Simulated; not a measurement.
# SrNi2As2 (I4/mmm): from the first guess to the electronic structure

Aim: bring SrNi2As2 (I4/mmm) to zero pressure, then compute its bands, density of states and charges.

Computed with an electronic-structure code (DFT r²SCAN, scalar-relativistic, plane waves, PAW (the target; the first runs use scalar-relativistic PBE), unless a step's input says otherwise).

**The experiment to reproduce.**

Q: What are the lattice constants?
A: Single-crystal x-ray diffraction gives a = 4.1374 ± 0.0008 Å and c = 10.188 ± 0.004 Å at 124 K for a plate-like crystal grown from Pb flux [1]. A crystal grown from Bi flux has a = 4.1483 ± 0.0011 Å and c = 10.231 ± 0.003 Å at room temperature [2].

Q: Why do the two cells differ?
A: The warmer cell is longer by 0.011 Å in a and 0.043 Å in c, differences of a size that thermal expansion can explain, though the different fluxes may contribute.

Q: Is it a superconductor?
A: Yes. Specific heat on Pb-flux crystals shows a bulk transition at 0.62 K, located by an equal-area construction; the midpoint of the resistive transition is at 0.66 K [1].

Q: What else does the specific heat give?
A: A fit between 0.7 and 3 K, above the transition, yields an electronic coefficient γ of 8.7 mJ/mol K², and its T³ lattice term corresponds to a Debye temperature of 244 K [1].

Q: What separates these values from a static calculation?
A: Thermal expansion and zero-point motion enlarge the measured cell, while electron–phonon coupling raises γ above its bare band value.

Sources

[1] "Superconductivity in SrNi2As2 Single Crystals" (2008, arXiv:0808.1694)
[2] "Non-Fermi-liquid behaviors associated with a magnetic quantum-critical point in Sr(Co{1-x}Ni{x})2As2 single crystals" (2019, arXiv:1907.08238)

Compared below:

From “Superconductivity in SrNi2As2 Single Crystals”, 2008, arxiv:0808.1694, for a bulk crystal of SrNi2As2 at 124 K: lattice constant a 4.1374 ± 0.0008 Å; lattice constant c 10.188 ± 0.004 Å.

How close the calculation comes is told below.

**1. The structure to begin with**

The structure is tetragonal, space group I4/mmm (No. 139). Conventional cell: a = 4.137 Å, b = 4.137 Å, c = 10.188 Å, α = 90.00°, β = 90.00°, γ = 90.00°. Sr (site symmetry 4/mmm) has 8 As at 3.21 Å and 8 Ni at 3.28 Å as nearest neighbours. Ni (site symmetry -4m2) is surrounded by 4 As at 2.40 Å. As (site symmetry 4mm) is surrounded by 4 Ni at 2.40 Å and 1 As at 2.64 Å and 4 Sr at 3.21 Å.

As a file:

```
CELL_PARAMETERS angstrom
-2.06870 2.06870 5.09400
2.06870 -2.06870 5.09400
2.06870 2.06870 -5.09400
ATOMIC_POSITIONS crystal
Sr 0.00000 0.00000 0.00000
Ni 0.25000 0.75000 0.50000
Ni 0.75000 0.25000 0.50000
As 0.62973 0.62973 0.00000
As 0.37027 0.37027 0.00000
```

**2. Relaxing cell and atoms (PBE, 6×6×6 mesh)**

input.yaml

```yaml
crystal:
  lattice:
    - [-2.0687, 2.0687, 5.094]
    - [2.0687, -2.0687, 5.094]
    - [2.0687, 2.0687, -5.094]
  atoms:
    - { symbol: Sr, position: [0.0, 0.0, 0.0] }
    - { symbol: Ni, position: [0.25, 0.75, 0.5] }
    - { symbol: Ni, position: [0.75, 0.25, 0.5] }
    - { symbol: As, position: [0.62973143, 0.62973143, 0.0] }
    - { symbol: As, position: [0.37026857, 0.37026857, 0.0] }
basis:
  ecutwfc: 420
  ecutrho_ratio: 4
kpoints:
  mp_grid: { grid: [6, 6, 6] }
hamiltonian:
  xc: pbe
scf:
  occupations: { method: gaussian, width: 0.05 }
output:
  forces: true
  stress: true
  eigenvalues: true
relax:
  f_tol: 0.03
  max_steps: 60
  cell: { stress_tol: 0.3 }
```

On the command line:

```bash
> dft run input.yaml --threads 2 --pin off --max-ram 5120MiB --backend cpu --events-out ev --progress --plain --runs-dir out
```

Output:

```text
Warning: RAYON_NUM_THREADS=2 ignored (pool sized by the plan → 2); use --threads N
basis.fft_grid_basis auto: the FFT boxes are laid along the combinations [[1, 0, 1], [0, 1, 1], [0, 0, 1]] of the cell's own vectors, 4.137, 4.137 and 5.874 Å long. The dense box has 30×30×40 points. Along the cell's own vectors, as sized, it would have 40×40×40, 1.78 times as many. Of the 16 symmetry operations that the crystal satisfies within crystal.symmetry.tolerance (time reversal apart; of a slab, those that keep its plane) the dense box along the cell's own vectors carries 16, and the one as laid loses 12 of those. basis.fft_grid_basis: typed keeps the cell's own vectors: state it where this run's energies or levels are differenced outside the engine with another run's, or held beside a run that keeps those vectors.
Engine: dft, aarch64-unknown-linux-gnu
Pseudopotentials: kind: paw
Pseudopotential: Sr, paw, valence charge 10, recommended cutoff 420 eV (normal), Sr.paw
Pseudopotential: Ni, paw, valence charge 18, recommended cutoff 420 eV (normal), Ni.paw
Pseudopotential: As, paw, valence charge 15, recommended cutoff 420 eV (normal), As.paw
Functional definition: PBE
  parameter kappa = 0.804
  parameter beta = 0.06672455060314922
  exchange = pbe_x(kappa = kappa, mu = beta*pi^2/3)
  correlation = pbe_c(beta = beta)
Crystal: 5 atoms, lattice volume = 87.199 Å³
Basis set: ecut = 420 eV, 1677 PW (Γ), FFT grids on a1+a3, a2+a3, a3, exchange–correlation on 60×60×80 points (8 copies of the dense FFT grid, shifted against one another)
Bands: 46, of which v1, the nominal top of the filled ones, is band 38 counted from 1 (37 counted from 0)
Symmetry: 16 space group operations
Space group: I4/mmm (ITA 139), of the structure as read, at distance tolerance 4.4e-5 Å
k-points: 30 of 216
Non-local potential: Sr, projectors of the file, l = 0: 3, l = 1: 2, l = 2: 2
Non-local potential: Ni, projectors of the file, l = 0: 3, l = 1: 2, l = 2: 3, l = 3: 1
Non-local potential: As, projectors of the file, l = 0: 2, l = 1: 2, l = 2: 3, l = 3: 1
PAW form: soft (Blöchl's): semilocal exchange-correlation on the pseudo side does not see the compensation charge
PAW one-centre angular grid: Sr, 110 points (default); XC on 64 Gauss nodes
PAW one-centre angular grid: Ni, 590 points (default); XC on 64 Gauss nodes
PAW one-centre angular grid: As, 590 points (default); XC on 64 Gauss nodes
Initial density: superposition of atomic densities (neutral atoms: chi_scale 0, normalization atom), corrected by the library's trained network
Initial wavefunctions: pseudopotential atomic-orbital guess
Functional: x = pbe(κ = 0.804, μ = 0.2195149727645171), c = pbe(β = 0.06672455060314922)
SCF iter   1: F=—  HF=-24939.160504 eV  |F-HF|=—  |Δ(HF+E_count)|=         —  Δρ=6.42e-3  dr2=3.60e-2  ethr=1.77e-3  ⟨swp⟩=7.3  Hψ=5837  notcnv=0  defer=14
preconditioner: auto → Kerker (q_TF=auto, 2.666 Å⁻¹)  [metal: Δε(μ)=0.030 eV  Ē_g=9.365 eV  σ=0.050 eV  W_gap=0.32  n_scr=32 (ndim 8)  ℏωp=24.5 eV  f_vac=0.000  D(μ)=4.78/eV (n_scr^D=36)]
SCF iter   2: F=—  HF=-24939.164185 eV  |F-HF|=—  |Δ(HF+E_count)|=   3.68e-3  Δρ=1.31e-3  dr2=1.31e-3  ethr=4.74e-5  ⟨swp⟩=2.0  Hψ=2432  notcnv=0  defer=43
SCF iter   3: F=—  HF=-24939.164013 eV  |F-HF|=—  |Δ(HF+E_count)|=   1.72e-4  Δρ=7.85e-4  dr2=7.07e-4  ethr=1.72e-6  ⟨swp⟩=2.0  Hψ=2205  notcnv=0  defer=43
SCF iter   4: F=—  HF=-24939.163950 eV  |F-HF|=—  |Δ(HF+E_count)|=   6.28e-5  Δρ=1.93e-4  dr2=5.75e-5  ethr=9.31e-7  ⟨swp⟩=2.0  Hψ=1619  notcnv=0  defer=43
SCF iter   5: F=—  HF=-24939.163955 eV  |F-HF|=—  |Δ(HF+E_count)|=   4.46e-6  Δρ=9.16e-5  dr2=1.03e-5  ethr=7.57e-8  ⟨swp⟩=2.1  Hψ=2177  notcnv=0  defer=43
SCF iter   6: F=—  HF=-24939.163953 eV  |F-HF|=—  |Δ(HF+E_count)|=   1.70e-6  Δρ=5.29e-5  dr2=4.44e-6  ethr=1.35e-8  ⟨swp⟩=2.0  Hψ=1765  notcnv=0  defer=43
SCF iter   7: F=—  HF=-24939.163953 eV  |F-HF|=—  |Δ(HF+E_count)|=   7.92e-8  Δρ=1.69e-5  dr2=7.30e-7  ethr=5.85e-9  ⟨swp⟩=2.1  Hψ=1673  notcnv=0  defer=43
SCF iter   8: F=-24939.163953 eV  HF=-24939.163953 eV  |F-HF|=3.36e-8  |Δ(HF+E_count)|=   8.98e-8  Δρ=4.34e-6  dr2=4.53e-8  ethr=1.32e-10  ⟨swp⟩=8.9  Hψ=6844  notcnv=0
SCF 1 converged in 8 iterations: F = -24939.163953 eV  dr2 = 4.53e-8
relax step   1: F+E_penalty+E_count = -24939.16395320 eV  Δ(F+E_penalty+E_count) = +0.000e0 eV  max|allowed force component| = 6.223e-1 eV/Å  Δτ_max = 0.0000 Å  P = +1.175 GPa  Ω = 87.199 Å³  (8 SCF iters, dr2 threshold 1.00e-7 eV, accepted)
Crystal: 5 atoms, lattice volume = 89.587 Å³
Basis set: ecut = 420 eV, 1693 PW (Γ), FFT grids on a1+a3, a2+a3, a3, exchange–correlation on 60×60×80 points (8 copies of the dense FFT grid, shifted against one another)
Initial density: handed on by an earlier stage of this run
Initial wavefunctions: those handed on with the density
iter 1 solved again at ethr=2.49e-5 eV; its pass at ethr=3.10e-3 eV (dr2=1.90e-2 eV) is discarded
SCF iter   1: F=—  HF=-24939.215613 eV  |F-HF|=—  |Δ(HF+E_count)|=         —  Δρ=5.30e-3  dr2=1.89e-2  ethr=2.49e-5  ⟨swp⟩=2.0  Hψ=6505  notcnv=0
preconditioner: auto → Kerker (q_TF=auto, 2.655 Å⁻¹)  [metal: Δε(μ)=0.024 eV  Ē_g=9.253 eV  σ=0.050 eV  W_gap=0.25  n_scr=32 (ndim 8)  ℏωp=24.2 eV  f_vac=0.000  D(μ)=5.39/eV (n_scr^D=52)]
SCF iter   2: F=—  HF=-24939.213249 eV  |F-HF|=—  |Δ(HF+E_count)|=   2.36e-3  Δρ=2.57e-3  dr2=5.61e-3  ethr=2.48e-5  ⟨swp⟩=1.0  Hψ=1380  notcnv=0
SCF iter   3: F=—  HF=-24939.212048 eV  |F-HF|=—  |Δ(HF+E_count)|=   1.20e-3  Δρ=5.95e-4  dr2=4.60e-4  ethr=7.39e-6  ⟨swp⟩=2.0  Hψ=1817  notcnv=0
SCF iter   4: F=—  HF=-24939.211920 eV  |F-HF|=—  |Δ(HF+E_count)|=   1.28e-4  Δρ=2.10e-4  dr2=7.80e-5  ethr=6.05e-7  ⟨swp⟩=2.0  Hψ=2314  notcnv=0
SCF iter   5: F=—  HF=-24939.211899 eV  |F-HF|=—  |Δ(HF+E_count)|=   2.11e-5  Δρ=9.10e-5  dr2=1.36e-5  ethr=1.03e-7  ⟨swp⟩=2.1  Hψ=2126  notcnv=0
SCF iter   6: F=—  HF=-24939.211896 eV  |F-HF|=—  |Δ(HF+E_count)|=   3.03e-6  Δρ=4.54e-5  dr2=1.44e-6  ethr=1.79e-8  ⟨swp⟩=2.0  Hψ=2285  notcnv=0
SCF iter   7: F=-24939.211896 eV  HF=-24939.211896 eV  |F-HF|=6.65e-8  |Δ(HF+E_count)|=   3.15e-7  Δρ=1.28e-5  dr2=1.38e-7  ethr=6.58e-10  ⟨swp⟩=7.1  Hψ=6458  notcnv=0
SCF 2 converged in 7 iterations: F = -24939.211896 eV  dr2 = 1.38e-7
relax step   2: F+E_penalty+E_count = -24939.21189562 eV  Δ(F+E_penalty+E_count) = -4.794e-2 eV  max|allowed force component| = 2.535e-1 eV/Å  Δτ_max = 0.0516 Å  P = -0.394 GPa  Ω = 89.587 Å³  energy of the carried Pulay correction = -4.204e-4 eV  (7 SCF iters, dr2 threshold 5.00e-7 eV, accepted)
Crystal: 5 atoms, lattice volume = 89.893 Å³
Basis set: ecut = 420 eV, 1701 PW (Γ), FFT grids on a1+a3, a2+a3, a3, exchange–correlation on 60×60×80 points (8 copies of the dense FFT grid, shifted against one another)
iter 1 solved again at ethr=7.80e-6 eV; its pass at ethr=3.10e-3 eV (dr2=5.93e-3 eV) is discarded
SCF iter   1: F=—  HF=-24939.222740 eV  |F-HF|=—  |Δ(HF+E_count)|=         —  Δρ=3.13e-3  dr2=6.65e-3  ethr=7.80e-6  ⟨swp⟩=2.1  Hψ=6200  notcnv=0
preconditioner: auto → Kerker (q_TF=auto, 2.653 Å⁻¹)  [metal: Δε(μ)=0.030 eV  Ē_g=9.256 eV  σ=0.050 eV  W_gap=0.32  n_scr=32 (ndim 8)  ℏωp=24.1 eV  f_vac=0.000  D(μ)=7.12/eV (n_scr^D=78)]
SCF iter   2: F=—  HF=-24939.222087 eV  |F-HF|=—  |Δ(HF+E_count)|=   6.52e-4  Δρ=1.31e-3  dr2=1.31e-3  ethr=7.80e-6  ⟨swp⟩=1.0  Hψ=1380  notcnv=0
SCF iter   3: F=—  HF=-24939.221869 eV  |F-HF|=—  |Δ(HF+E_count)|=   2.19e-4  Δρ=4.52e-4  dr2=1.75e-4  ethr=1.72e-6  ⟨swp⟩=2.5  Hψ=1988  notcnv=0
SCF iter   4: F=—  HF=-24939.221821 eV  |F-HF|=—  |Δ(HF+E_count)|=   4.82e-5  Δρ=9.62e-5  dr2=1.77e-5  ethr=2.30e-7  ⟨swp⟩=2.5  Hψ=2111  notcnv=0
SCF iter   5: F=—  HF=-24939.221816 eV  |F-HF|=—  |Δ(HF+E_count)|=   4.34e-6  Δρ=4.30e-5  dr2=2.85e-6  ethr=2.33e-8  ⟨swp⟩=2.4  Hψ=2324  notcnv=0
SCF iter   6: F=-24939.221815 eV  HF=-24939.221816 eV  |F-HF|=2.86e-7  |Δ(HF+E_count)|=   4.81e-7  Δρ=1.53e-5  dr2=3.06e-7  ethr=6.58e-10  ⟨swp⟩=7.0  Hψ=6622  notcnv=0
SCF 3 converged in 6 iterations: F = -24939.221815 eV  dr2 = 3.06e-7
relax step   3: F+E_penalty+E_count = -24939.22181540 eV  Δ(F+E_penalty+E_count) = -9.920e-3 eV  max|allowed force component| = 1.225e-1 eV/Å  Δτ_max = 0.0234 Å  P = -0.024 GPa  Ω = 89.893 Å³  energy of the carried Pulay correction = -4.733e-4 eV  (6 SCF iters, dr2 threshold 5.00e-7 eV, accepted)
[... 12 lines left out ...]
relax step   4: F+E_penalty+E_count = -24939.23086252 eV  Δ(F+E_penalty+E_count) = -9.047e-3 eV  max|allowed force component| = 4.878e-2 eV/Å  Δτ_max = 0.0304 Å  P = +0.138 GPa  Ω = 90.774 Å³  energy of the carried Pulay correction = -6.251e-4 eV  (7 SCF iters, dr2 threshold 5.00e-7 eV, accepted)
[... 13 lines left out ...]
relax step   5: F+E_penalty+E_count = -24939.20610243 eV  Δ(F+E_penalty+E_count) = +2.476e-2 eV  max|allowed force component| = 3.674e-1 eV/Å  Δτ_max = 0.0851 Å  P = +0.274 GPa  Ω = 93.809 Å³  energy of the carried Pulay correction = -1.136e-3 eV  (8 SCF iters, dr2 threshold 5.00e-7 eV, rejected (line search))
[... 16 lines left out ...]
relax step   6: F+E_penalty+E_count = -24939.23600433 eV  Δ(F+E_penalty+E_count) = -5.142e-3 eV  max|allowed force component| = 3.645e-3 eV/Å  Δτ_max = 0.0194 Å  P = +0.007 GPa  Ω = 91.674 Å³  energy of the carried Pulay correction = -7.786e-4 eV  (11 SCF iters, accepted)
Basis set: ecut = 420 eV, 1765 PW (Γ), FFT grids on a1+a3, a2+a3, a3, exchange–correlation on 60×60×90 points (8 copies of the dense FFT grid, shifted against one another)
Initial wavefunctions: pseudopotential atomic-orbital guess (no wavefunctions were taken with the density)
iter 1 solved again at ethr=7.36e-6 eV; its pass at ethr=3.10e-3 eV (dr2=5.59e-3 eV) is discarded
SCF iter   1: F=—  HF=-24939.234222 eV  |F-HF|=—  |Δ(HF+E_count)|=         —  Δρ=6.03e-4  dr2=9.96e-6  ethr=7.36e-6  ⟨swp⟩=2.6  Hψ=8758  notcnv=0
eigensolver tolerance schedule: the retry pair's looser diagonalisation over-reported the residual by 560.49 of it (diagonalisation noise at an unbounded share of the residual, at the tolerance the schedule requests for it); recorded, not acted on — ethr = c·dr2/N_el stays at c = 1.0e-1
preconditioner: auto → Kerker (q_TF=auto, 2.644 Å⁻¹)  [metal: Δε(μ)=0.012 eV  Ē_g=9.225 eV  σ=0.050 eV  W_gap=0.13  n_scr=32 (ndim 8)  ℏωp=23.9 eV  f_vac=0.002  D(μ)=7.63/eV (n_scr^D=102)]
SCF iter   2: F=—  HF=-24939.236196 eV  |F-HF|=—  |Δ(HF+E_count)|=   1.97e-3  Δρ=3.07e-4  dr2=2.08e-6  ethr=1.31e-8  ⟨swp⟩=2.9  Hψ=2784  notcnv=0
SCF iter   3: F=—  HF=-24939.236847 eV  |F-HF|=—  |Δ(HF+E_count)|=   6.51e-4  Δρ=4.70e-5  dr2=1.13e-7  ethr=2.74e-9  ⟨swp⟩=2.0  Hψ=1939  notcnv=0
SCF iter   4: F=—  HF=-24939.236862 eV  |F-HF|=—  |Δ(HF+E_count)|=   1.48e-5  Δρ=5.16e-6  dr2=1.70e-8  ethr=1.49e-10  ⟨swp⟩=2.6  Hψ=2477  notcnv=0
SCF iter   5: F=—  HF=-24939.236862 eV  |F-HF|=—  |Δ(HF+E_count)|=   1.03e-7  Δρ=1.71e-6  dr2=5.64e-9  ethr=2.24e-11  ⟨swp⟩=1.0  Hψ=1380  notcnv=0
SCF iter   6: F=-24939.236862 eV  HF=-24939.236862 eV  |F-HF|=5.09e-10  |Δ(HF+E_count)|=   2.09e-9  Δρ=5.62e-7  dr2=9.61e-10  ethr=2.37e-12  ⟨swp⟩=3.2  Hψ=5090  notcnv=0
SCF 7 converged in 6 iterations: F = -24939.236862 eV  dr2 = 9.61e-10
relax step   7: F+E_penalty+E_count = -24939.23686218 eV  Δ(F+E_penalty+E_count) = -8.579e-4 eV  max|allowed force component| = 3.388e-3 eV/Å  Δτ_max = 0.0000 Å  P = +0.014 GPa  Ω = 91.674 Å³  stress off target by 9.62e-2 GPa  SCF on the basis re-selected at this cell (its energy is not comparable with the rows above)  (6 SCF iters)
basis re-selected at this cell: Δ(F+E_penalty+E_count) = -8.579e-4 eV, ΔP = +0.007 GPa vs the last step (what re-selecting the basis moved, of the pressure what is left beyond the Pulay correction that the steps carried, after the strain that the cell walked since its last selection, with what the two solves' SCF thresholds leave and, on support functions, any second-order correction that the steps lacked; it is no measure of the basis error at this ecutwfc). The dense FFT grid was sized anew with the basis: this SCF ran on 30×30×45 points, the steps before it on 30×30×40, so part of this shift can come from that change (see relax.cell in the input reference). This SCF's stress stands 9.62e-2 GPa from its target on what of the cell is left free (relax.cell.stress_tol is 3.00e-1 GPa) and its largest allowed force component is 3.39e-3 eV/Å (relax.f_tol is 3.00e-2 eV/Å): within both
SCF converged after 6 iterations
Free energy (F): -24939.236862 eV
Harris-Foulkes:  -24939.236862 eV  (|F-HF|=5.09e-10)
Internal energy: -24939.227309 eV  (E = F + TS)
E sigma→0 (E₀):  -24939.232086 eV
Entropy (-TS):   -0.009553 eV (-1.911 meV/atom)
Fermi energy:    12.664904 eV
--- Per-component energies (eV) ---
  E_band       = -1214.755543
  E_kinetic    = 1022.462222
  E_local      = -13968.066460  (includes V_loc(G=0)·N_el)
  E_nonlocal   = 143.508637
  E_hartree    = 6388.023414
  E_xc         = -502.272187
  E_vxc        = -540.695751  (∫ρ·V_xc dr)
  E_paw        = -9635.975669  (= ΣΔE_a)
  E_vpaw       = -648.014727  (= ΣTr[D̂ρ^β])
  E_aug_tail   = 0.001061  (compensation charges beyond the density's cutoff)
  E_ewald      = -8386.908325
  E_smearing   = -0.009553  (= −TS)
  E_closure    = -0.000000  (closes the sum)
  Σ components = -24939.236862   (vs F -24939.236862, Δ=0.00e0)
--- Forces (eV/Å), atoms counted from 1 ---
  atom   1  Sr     0.00000000     0.00000000    -0.00000000
  atom   2  Ni     0.00000000    -0.00000000     0.00000000
  atom   3  Ni     0.00000000    -0.00000000     0.00000000
  atom   4  As     0.00000000    -0.00000000    -0.00338813
  atom   5  As     0.00000000    -0.00000000     0.00338813
  max |Σ_I F_I| component: 6.94e-18 eV/Å
--- Stress (GPa, compression-positive) ---
       -0.026787       0.000000       0.000000
        0.000000      -0.026787       0.000000
        0.000000       0.000000       0.096230
  P = ⅓ Tr σ = 0.0142 GPa (0.142 kbar)
--- Band table (eV; the first three rows and the last of 30) ---
  k-point 0: bands = ["-90.4188", "-90.4167", "-50.8507", "-50.8507", "-50.8345", "-50.8345", "-50.8308", "-50.8277", "-23.0845", "-23.0693", "-23.0693", "-23.0690", "-23.0663", "-23.0663", "-23.0176", "-23.0168", "-23.0077", "-23.0051", "-22.4956", "-4.5779", "-4.5289", "-4.5289", "-0.1059", "2.2624", "7.0794", "9.1317", "9.1317", "9.4415", "9.4415", "9.4945", "9.9958", "11.0444", "11.2425", "11.2733", "11.4440", "11.4440", "11.8181", "13.4465", "13.8247", "13.8247", "15.2047", "15.4756", "15.5213", "17.3508", "17.9108", "18.0920"]
  k-point 1: bands = ["-90.4186", "-90.4170", "-50.8511", "-50.8463", "-50.8390", "-50.8341", "-50.8304", "-50.8281", "-23.0845", "-23.0705", "-23.0695", "-23.0688", "-23.0667", "-23.0660", "-23.0171", "-23.0166", "-23.0076", "-23.0055", "-22.4910", "-4.5947", "-4.5670", "-4.5613", "0.2520", "2.1785", "7.3044", "8.5889", "8.6010", "9.1659", "9.5812", "9.6791", "10.1448", "10.9796", "11.1014", "11.1609", "11.1903", "11.2640", "12.0030", "12.5336", "12.8375", "15.4328", "15.5431", "16.2063", "16.8259", "17.2262", "17.7252", "18.1054"]
  k-point 2: bands = ["-90.4180", "-90.4175", "-50.8521", "-50.8480", "-50.8375", "-50.8334", "-50.8295", "-50.8288", "-23.0846", "-23.0721", "-23.0698", "-23.0685", "-23.0673", "-23.0654", "-23.0163", "-23.0161", "-23.0082", "-23.0061", "-22.4817", "-4.6720", "-4.6427", "-4.5336", "0.9174", "2.0794", "7.0080", "7.4230", "8.7636", "9.2378", "9.5874", "10.1512", "10.2603", "10.7484", "10.8620", "10.9630", "11.0395", "11.1308", "11.8773", "12.0132", "12.2561", "13.9294", "16.0283", "16.3751", "17.0233", "17.7937", "18.4619", "18.5414"]
  k-point 29: bands = ["-90.4188", "-90.4167", "-50.8507", "-50.8507", "-50.8345", "-50.8345", "-50.8308", "-50.8277", "-23.0855", "-23.0712", "-23.0712", "-23.0681", "-23.0645", "-23.0645", "-23.0181", "-23.0163", "-23.0072", "-23.0056", "-22.4951", "-4.6319", "-4.5297", "-4.5297", "0.6953", "1.1583", "7.8567", "9.1659", "9.1659", "9.3068", "9.3068", "9.5236", "10.0076", "10.7229", "11.2757", "11.5746", "11.5746", "11.8181", "12.7043", "12.9338", "13.6118", "14.5368", "14.5368", "14.6234", "17.2848", "17.3084", "17.7133", "17.7133"]
--- Relaxed structure (6 steps of the walk, 5 accepted, 1 SCFs on fresh bases) ---
  F+E_penalty+E_count = -24939.23686218 eV   max|allowed force component| = 3.388e-3 eV/Å   (the final SCF, on the basis selected at the relaxed cell)
  cell:  # Å, volume = 91.6744 Å³
    - [-2.0793550969143646, 2.0793550969143646, 5.300670227230787]
    - [2.0793550969143646, -2.0793550969143646, 5.300670227230787]
    - [2.0793550969143646, 2.0793550969143646, -5.300670227230787]
  atoms:
    - { symbol: Sr, position: [-3.405424962655687e-19, -3.4054249626556867e-19, 4.68402138188151e-35] }
    - { symbol: Ni, position: [0.24999999999999992, 0.7500000000000001, 0.5000000000000001] }
    - { symbol: Ni, position: [0.7500000000000001, 0.24999999999999992, 0.5000000000000001] }
    - { symbol: As, position: [0.6419752846968731, 0.6419752846968731, 1.0667137271600983e-34] }
    - { symbol: As, position: [0.3580247153031267, 0.3580247153031267, 1.2208515853593794e-34] }
```

It took 27 s on 2 threads of Arm Neoverse V2, shared host; peak memory 0.45 GiB.

The steps of the relaxation:

```csv
step,energy from step 1 (meV/atom),largest force component (eV/Å),pressure (GPa),volume (Å³/atom)
1,0.0,0.622,1.17,17.440
2,-9.6,0.254,-0.39,17.917
3,-11.6,0.123,-0.02,17.979
4,-13.4,0.049,0.14,18.155
5,-8.4,0.367,0.27,18.762
6,-14.4,0.004,0.01,18.335
7,-14.6,0.003,0.01,18.335
```

Step 1 is the start. Step 5 was tried and not accepted. Step 7 repeats the geometry before it on a plane-wave basis chosen anew for the final cell, which shifts the energy by -0.2 meV/atom. The run keeps the 16 symmetry operations that it found, so it can't reach a distortion that breaks them.

In short: volume 18.335 Å³/atom, pressure 0.01 GPa, no gap.

[end of part 1 of 3]
